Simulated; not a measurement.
# BGeNH (quartet): inputs that go wrong at a displaced geometry (v2)

3 inputs are run for BGeNH (quartet) as typed; the log has to tell whether the result can be used and what must change.

Computed with an electronic-structure code, Gaussian basis. Level: the settings change from run to run.

27 further runs of the same task are left out: 12 that didn't finish, 15 set aside as unsound or not needed. Runs told in other sessions of the task aren't counted.

## 1. What is computed

The geometry is a PBE0/def2-TZVP stationary point (not a proven minimum) with its atoms shifted at random (size 0.100 Å). No spin-orbit coupling is included. The filled d shell of Ge may be among the frozen orbitals whatever the setting's name suggests.

4 atoms, charge 0, spin multiplicity 4.

Atoms are counted from 1 here; the program's logs count them from 0.

Bond lengths: B1–Ge2 2.132 Å, B1–N3 1.371 Å, B1–H4 1.140 Å, Ge2–N3 1.947 Å. Angles: Ge2–B1–N3 63.2°, Ge2–B1–H4 148.5°, N3–B1–H4 147.5°, B1–Ge2–N3 39.0°, B1–N3–Ge2 77.8°.

## 2. Try 1

in.yaml reads:

```yaml
crystal:
  periodic: [false, false, false]
  atoms:
    - {symbol: B, position_ang: [0.134238, 0.533409, 1.565216]}
    - {symbol: Ge, position_ang: [-0.030637, 0.055779, -0.505653]}
    - {symbol: N, position_ang: [0.045984, -0.796461, 1.242760]}
    - {symbol: H, position_ang: [0.129092, 1.326770, 2.383185]}
basis:
  gaussian: {orbitals: STO-3G}
magnetization: {spin_polarized: false, initial_magnetization: 3}
correlation: {active_space: {ras: {orbitals: [21, 3, 5], electrons: 46, max_holes: 2, max_particles: 2}, fixed_orbitals: true}}
```

Started as:

```console
dft run in.yaml --threads 1 --pin off --events-out ev --progress --plain --max-ram 2393MiB
```

The program printed:

```text
Functional definition: HF
  name "HF"
  cite "Fock, Z. Phys. 61, 126 (1930) doi:10.1007/BF01340294"
  parent pbe
  exchange = exact_x
  correlation = 0
325 factors; integrals over basis functions are off by at most 5.3e-5 eV
mean field evaluation 1: about -57965.8196 eV, gradient 2.1e1 eV
mean field evaluation 2: about -57965.8586 eV, gradient 2.1e1 eV
mean field evaluation 4: about -57967.9537 eV, gradient 2.9e0 eV
mean field evaluation 8: about -57968.1233 eV, gradient 1.7e-1 eV
mean field evaluation 16: about -57965.0377 eV, gradient 1.1e1 eV
mean field evaluation 32: about -57968.0819 eV, gradient 6.2e-1 eV
mean field -57968.12637878 eV, -2130.2893522127 hartree, gradient 2.0e-6 eV, S^2 3.750000; 6 other end points of the search recorded, 0 dependent functions left out
reference -57968.12637878 eV, -2130.2893522127 hartree; 24, 21 occupied and 5, 8 virtual orbitals, 325 factors
Error: 46 electrons in 29 orbitals form no window around the highest filled level of the reference
```

Wall time 1 s (1 thread of Arm Neoverse N1, shared host).

Diagnosis: The run stopped with an error. The electron count of the restricted space is wrong. Cure: count the correlated electrons again.

## 3. Try 2

in.yaml reads:

```yaml
crystal:
  periodic: [false, false, false]
  atoms:
    - {symbol: B, position_ang: [0.134238, 0.533409, 1.565216]}
    - {symbol: Ge, position_ang: [-0.030637, 0.055779, -0.505653]}
    - {symbol: N, position_ang: [0.045984, -0.796461, 1.242760]}
    - {symbol: H, position_ang: [0.129092, 1.326770, 2.383185]}
basis:
  gaussian: {orbitals: cc-pVDZ, point_charges: [{charge: -0.50, position_ang: [4.570, -0.299, -0.841]}]}
magnetization: {spin_polarized: false, initial_magnetization: 3}
correlation: {method: ccsdtqp, electrons: outside_noble_gas}
output: {forces: true}
```

Same command.

The program printed:

```text
Error: YAML parse error: error: line 11 column 23: unknown variant `ccsdtqp`, expected one of mp2, rpa, ccsd, ccsd_t, bccd, bccd_t, ccsdt, ccsdt_q, ccsdt_q_b, ccsdtq, fci, sc_nevpt2, fic_nevpt4_sd, fic_mrcisd_q, fic_mrcisd_q_relaxed
  --> <input>:11:23
   |
 9 |   gaussian: {orbitals: cc-pVDZ, point_charges: [{charge: -0.50, position_ang: [4.570, -…
10 | magnetization: {spin_polarized: false, initial_magnetization: 3}
11 | correlation: {method: ccsdtqp, electrons: outside_noble_gas}
   |                       ^ unknown variant `ccsdtqp`, expected one of mp2, rpa, ccsd, ccsd_t, bccd, bccd_t, ccsdt, ccsdt_q, ccsdt_q_b, ccsdtq, fci, sc_nevpt2, fic_nevpt4_sd, fic_mrcisd_q, fic_mrcisd_q_relaxed
12 | output: {forces: true}
   |
```

Wall time 0.03 s (1 thread of Arm Neoverse N1, shared host).

**Diagnosis.** The run was refused. The method's name isn't one that the program knows. Cure: name one from the list in the message.

## 4. Try 3

in.yaml reads:

```yaml
crystal:
  periodic: [false, false, false]
  atoms:
    - {symbol: B, position_ang: [0.253670, 1.007983, 2.957789]}
    - {symbol: Ge, position_ang: [-0.057895, 0.105406, -0.955532]}
    - {symbol: N, position_ang: [0.086896, -1.505072, 2.348444]}
    - {symbol: H, position_ang: [0.243945, 2.507197, 4.503505]}
basis:
  gaussian: {orbitals: cc-pVDZ}
magnetization: {spin_polarized: false, initial_magnetization: 3}
correlation: {method: ccsd_t, electrons: valence}
output: {forces: true}
```

Launched as before.

The program printed:

```text
Functional definition: HF
  name "HF"
  cite "Fock, Z. Phys. 61, 126 (1930) doi:10.1007/BF01340294"
  parent pbe
  exchange = exact_x
  correlation = 0
644 factors; integrals over basis functions are off by at most 9.2e-4 eV
mean field evaluation 1: about -58619.3411 eV, gradient 3.5e1 eV
mean field evaluation 2: about -58619.3589 eV, gradient 3.5e1 eV
mean field evaluation 4: about -58622.8911 eV, gradient 2.6e1 eV
mean field evaluation 8: about -58627.8945 eV, gradient 1.2e1 eV
mean field evaluation 16: about -58628.7522 eV, gradient 1.3e-1 eV
mean field evaluation 32: about -58559.0834 eV, gradient 7.8e1 eV
mean field evaluation 64: about -58625.0428 eV, gradient 1.9e1 eV
mean field evaluation 96: about -58628.9384 eV, gradient 4.5e-1 eV
mean field evaluation 128: about -58627.9435 eV, gradient 4.1e0 eV
mean field evaluation 160: about -58630.6049 eV, gradient 1.3e-8 eV
mean field evaluation 192: about -58627.2244 eV, gradient 1.2e1 eV
mean field evaluation 224: about -58627.6036 eV, gradient 3.7e0 eV
mean field evaluation 256: about -58630.6049 eV, gradient 2.5e-2 eV
mean field evaluation 288: about -58630.6050 eV, gradient 1.1e-1 eV
mean field evaluation 320: about -58630.5813 eV, gradient 2.5e0 eV
mean field evaluation 352: about -58627.5851 eV, gradient 7.0e0 eV
mean field evaluation 384: about -58630.5940 eV, gradient 1.2e-2 eV
mean field evaluation 416: about -58628.8381 eV, gradient 3.3e0 eV
mean field evaluation 448: about -58628.9582 eV, gradient 3.8e-3 eV
mean field evaluation 480: about -58628.8593 eV, gradient 1.8e-2 eV
mean field evaluation 512: about -58628.7435 eV, gradient 5.8e-2 eV
mean field evaluation 544: about -58628.7315 eV, gradient 3.5e-2 eV
mean field evaluation 576: about -58628.7374 eV, gradient 5.9e-1 eV
mean field evaluation 608: about -58628.7531 eV, gradient 1.4e-1 eV
mean field evaluation 640: about -58628.7384 eV, gradient 2.7e-1 eV
mean field evaluation 672: about -58628.4492 eV, gradient 1.3e-1 eV
mean field evaluation 704: about -58628.4462 eV, gradient 3.2e-1 eV
mean field evaluation 736: about -58628.5150 eV, gradient 6.0e-2 eV
mean field evaluation 768: about -58628.4468 eV, gradient 3.7e-1 eV
mean field evaluation 800: about -58628.3225 eV, gradient 6.8e-2 eV
mean field evaluation 832: about -58628.3520 eV, gradient 3.8e-2 eV
mean field evaluation 864: about -58625.7540 eV, gradient 1.6e1 eV
mean field evaluation 896: about -58628.9318 eV, gradient 2.8e-1 eV
mean field -58630.60494755 eV, -2154.6349905712 hartree, gradient 1.3e-8 eV, S^2 3.750000; 28 other end points of the search recorded, 0 dependent functions left out
mean field evaluation 928: about -58632.5199 eV, gradient 1.7e-1 eV
mean field evaluation 960: about -58632.5739 eV, gradient 8.4e-4 eV
mean field evaluation 992: about -58632.5228 eV, gradient 2.6e-2 eV
mean field evaluation 1024: about -58632.5740 eV, gradient 1.0e-4 eV
mean field evaluation 1056: about -58632.7383 eV, gradient 2.3e-2 eV
mean field evaluation 1088: about -58632.4079 eV, gradient 4.1e0 eV
mean field evaluation 1120: about -58632.5227 eV, gradient 2.9e-2 eV
mean field evaluation 1152: about -58632.5574 eV, gradient 1.7e-1 eV
mean field evaluation 1184: about -58631.2433 eV, gradient 8.5e0 eV
mean field evaluation 1216: about -58632.7383 eV, gradient 4.7e-2 eV
mean field evaluation 1248: about -58632.7382 eV, gradient 1.2e-1 eV
mean field evaluation 1280: about -58632.6598 eV, gradient 6.7e-1 eV
mean field evaluation 1312: about -58632.7383 eV, gradient 1.2e-2 eV
mean field evaluation 1344: about -58632.7367 eV, gradient 5.6e-2 eV
mean field evaluation 1376: about -58632.3209 eV, gradient 2.0e0 eV
mean field evaluation 1408: about -58632.4375 eV, gradient 5.4e-1 eV
mean field evaluation 1440: about -58632.6003 eV, gradient 4.4e-2 eV
mean field evaluation 1472: about -58628.8606 eV, gradient 4.7e-2 eV
mean field evaluation 1504: about -58627.4364 eV, gradient 1.7e0 eV
determinant -58630.60494755 eV, -2154.6349905712 hartree, with singles and doubles -58638.56757809 eV, -2154.9276118463 hartree
determinant -58630.59397219 eV, -2154.6345872340 hartree, with singles and doubles -58638.55751855 eV, -2154.9272421649 hartree
determinant -58630.47927698 eV, -2154.6303722629 hartree, with singles and doubles -58638.46726723 eV, -2154.9239254899 hartree
determinant -58628.95822825 eV, -2154.5744747531 hartree, with singles and doubles -58637.22895738 eV, -2154.8784184424 hartree
determinant -58628.85957548 eV, -2154.5708493306 hartree, with singles and doubles -58637.10185961 eV, -2154.8737476855 hartree
determinant -58628.75023725 eV, -2154.5668312247 hartree, with singles and doubles -58637.01807418 eV, -2154.8706686276 hartree
determinant -58628.73844720 eV, -2154.5663979484 hartree, with singles and doubles -58636.97369947 eV, -2154.8690378871 hartree
determinant -58628.51630422 eV, -2154.5582343443 hartree, with singles and doubles -58636.76255908 eV, -2154.8612786209 hartree
determinant -58628.37836217 eV, -2154.5531650674 hartree, with singles and doubles -58638.09980888 eV, -2154.9104216447 hartree
determinant -58628.35137301 eV, -2154.5521732343 hartree, with singles and doubles -58636.59302643 eV, -2154.8550484110 hartree
determinant -58628.31910948 eV, -2154.5509875715 hartree, with singles and doubles -58636.55974338 eV, -2154.8538252814 hartree
determinant -58628.21162173 eV, -2154.5470374694 hartree, with singles and doubles -58638.42648528 eV, -2154.9224267809 hartree
```

Run time: 2.8 min. Hardware: 1 thread of Arm Neoverse N1, shared host.

**Diagnosis.** The run was cut at its time limit. The coordinates are scaled by the bohr-ångström factor. The shortest distance is 2.15 Å, against 1.14 Å in the geometry of step 1. Fix: restore the coordinates in ångström.

## 5. Summary

| try | level | ended | cause | time |
| --- | --- | --- | --- | --- |
| 1 | CISD/STO-3G | stopped by an error | the electron count of the restricted space is wrong | 1 s |
| 2 | 'ccsdtqp'/cc-pVDZ | refused | the method's name isn't one that the program knows | 0.03 s |
| 3 | CCSD(T) on ROHF/cc-pVDZ | cut at its time limit | the coordinates are scaled by the bohr-ångström factor | 2.8 min |

1 stopped by an error, 1 refused, 1 cut at its time limit.
